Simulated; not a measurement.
**Rb3Cd (Pm-3m): check of PAW against all-electron LAPW, by script**

How well does PAW follow the all-electron answer for Rb3Cd (Pm-3m)? Wanted for Rb3Cd (Pm-3m): a check of PAW against all-electron LAPW.

All numbers are computed with the Python package of the program. The levels of theory stand in the script.

## 1. Starting point

The structure is cubic, space group Pm-3m (No. 221). Conventional cell: a = 6.313 Å, b = 6.313 Å, c = 6.313 Å, α = 90.00°, β = 90.00°, γ = 90.00°. Rb (site symmetry 4/mmm) is surrounded by 8 Rb at 4.46 Å and 4 Cd at 4.46 Å. Cd (site symmetry m-3m) is surrounded by 12 Rb at 4.46 Å.

No structure file is read: the coordinates are typed or built in the script.

## 2. The code

Contents of paw_lapw.py:

```python
# -*- coding: utf-8 -*-
"""PAW against all-electron LAPW for Rb3Cd."""

from dataclasses import dataclass
import logging
import sys

import dft
import numpy as np

logging.basicConfig(stream=sys.stdout, format="%(name)s: %(message)s")
logger = logging.getLogger("rb3cd")
logger.setLevel(logging.INFO)


@dataclass(frozen=True)
class RunConfig:
    scf_tol: float = 1e-09
    occupations: str = "methfessel_paxton"
    smearing_width: float = 0.3
    kmesh: tuple[int, ...] = (4, 4, 4)
    functional: str = "pbesol"


opts = RunConfig()


def count_gap(report):
    # lowest empty less highest filled band, counting bands; zero where they overlap
    return max(report.get("gap_by_band_count_ev") or 0.0, 0.0)

crystal = (
    dft.Lattice.of([6.312502, 0.0, 0.0], [0.0, 6.312502, 0.0], [0.0, 0.0, 6.312502])
    .atom("Rb", [0.0, 0.5, 0.5])
    .atom("Rb", [0.5, 0.0, 0.5])
    .atom("Rb", [0.5, 0.5, 0.0])
    .atom("Cd", [0.0, 0.0, 0.0])
)

model = (
    crystal.calculation()
    .scf(tolerance=opts.scf_tol)
    .occupations(opts.occupations, width=opts.smearing_width)  # smearing steadies the SCF of a metal
    .kpoints(*opts.kmesh, shift=0.5)
    .functional(opts.functional)
    .stress()  # positive in compression
    .forces()  # eV per angstrom
    .band_table()  # levels at the mesh points
)
variants = {
    "PAW": model.pseudopotentials("paw"),
    "LAPW": model.pseudopotentials("all_electron", lapw=True),
}
# totals differ by the cores that each treatment holds, so compare what does not depend on them
rows = []
for label, variant in variants.items():
    summary = variant.run(threads=1, pin="off").report
    levels = np.array(summary["eigenvalues_ev"][0]) - summary["fermi_energy_ev"]
    print(label, "levels at the first k-point near E_F:", np.round(levels[np.abs(levels) < 5], 3))
    rows.append((label, summary["n_electrons"], np.trace(summary["stress_gpa"]) / 3, count_gap(summary)))
for row in rows:
    print("; ".join(f"{name} = {round(v, 4) if isinstance(v, float) else v}" for name, v in zip(["treatment", "electrons in bands", "P GPa", "gap by band count eV"], row)))
```

## 3. What the engine is handed

The engine receives this input (first run):

```yaml
crystal:
  lattice:
    - [6.312502, 0.0, 0.0]
    - [0.0, 6.312502, 0.0]
    - [0.0, 0.0, 6.312502]
  atoms:
    - { symbol: Rb, position: [0.0, 0.5, 0.5] }
    - { symbol: Rb, position: [0.5, 0.0, 0.5] }
    - { symbol: Rb, position: [0.5, 0.5, 0.0] }
    - { symbol: Cd, position: [0.0, 0.0, 0.0] }
kpoints:
  mp_grid:
    grid: [4, 4, 4]
    shift: [0.5, 0.5, 0.5]
hamiltonian:
  xc: pbesol
  pseudopotentials:
    kind: paw
scf:
  convergence:
    dr2_threshold: 1.0e-09
  occupations:
    method: methfessel_paxton
    width: 0.3
output:
  forces: true
  stress: true
  eigenvalues: true
```

## 4. Launch

Started as:

```bash
$ python paw_lapw.py
```

Log:

```text
DeckWarning: basis.ecutwfc = 420 eV, auto-derived from the records' recommended cutoffs: set by Rb (normal level)
DeckWarning: output.stress: scf.convergence.dr2_threshold = 1e-9 eV is looser than the 4e-10 eV advised for a printed stress (1e-10 eV for each atom of the cell: 4). What an SCF threshold leaves in a stress goes as its square root, and in the free energy as the threshold itself, and one threshold admits the most on a small cell: of the crystals measured, under no hybrid functional and no lock of the moments, on runs that ended without the residual-converged pass, on stresses that held no estimate of that error, the worst erred by over 100 MPa in a component at 1e-7 eV an atom and by under 5 at 1e-10. Set scf.convergence.dr2_threshold to 4e-10 eV or tighter. The threshold is an SCF's pass [...]
PAW levels at the first k-point near E_F: [-3.647 -0.841  0.444  0.444  0.929  1.929  1.929  2.272]
LAPW levels at the first k-point near E_F: [-3.647 -0.841  0.444  0.444  0.929  1.929  1.929  2.272  2.272  2.274
  2.609]
treatment = PAW; electrons in bands = 47.0; P GPa = -0.362; gap by band count eV = 0.0
treatment = LAPW; electrons in bands = 77.0; P GPa = -0.3618; gap by band count eV = 0.0
```

(Warnings from the package without file and line, shortened.)

Run time: 6.3 s. Hardware: 1 thread of Arm Neoverse V2, shared host; peak memory 0.46 GiB.

## 5. What changed from run to run

The engine's inputs for the other runs:

Run 2, against run 1:

```diff
@@ -18 +18,2 @@
-    kind: paw
+    kind: all_electron
+    lapw: {}
```

## 6. What each run gave

One row for each of the 2 runs:

```tsv
run	potentials	energy (eV/atom)	pressure (GPa)	SCF cycles	CPU time (s)
1	paw	-4458.6588	-0.36	8	1.6
2	all_electron	-98845.3713	-0.36	9	4.1
```

Energies are free energies F = E - TS of the smeared occupations. Totals under unlike functionals or potentials can't be compared directly.

## 7. Results

```
              quantity     value
         runs compared         2
difference in pressure  0.00 GPa
```

In words: PAW gives -0.362 GPa and LAPW -0.362 GPa, 0.000 GPa apart. They took 1.6 and 4.1 s of processor time. Caveats:
- The computed bands are complete only to about 1.6 eV above the Fermi level.
- For a metal this k-point mesh is coarse: on a finer one energies can move by several to tens of meV an atom and pressures by half a GPa or more, differences at one mesh by less.
- The structure comes from a database of computed cells and needn't be a stable or known phase.
- Pressure is positive in compression; the treatments may keep other shells as core, so totals and counts of electrons can differ.
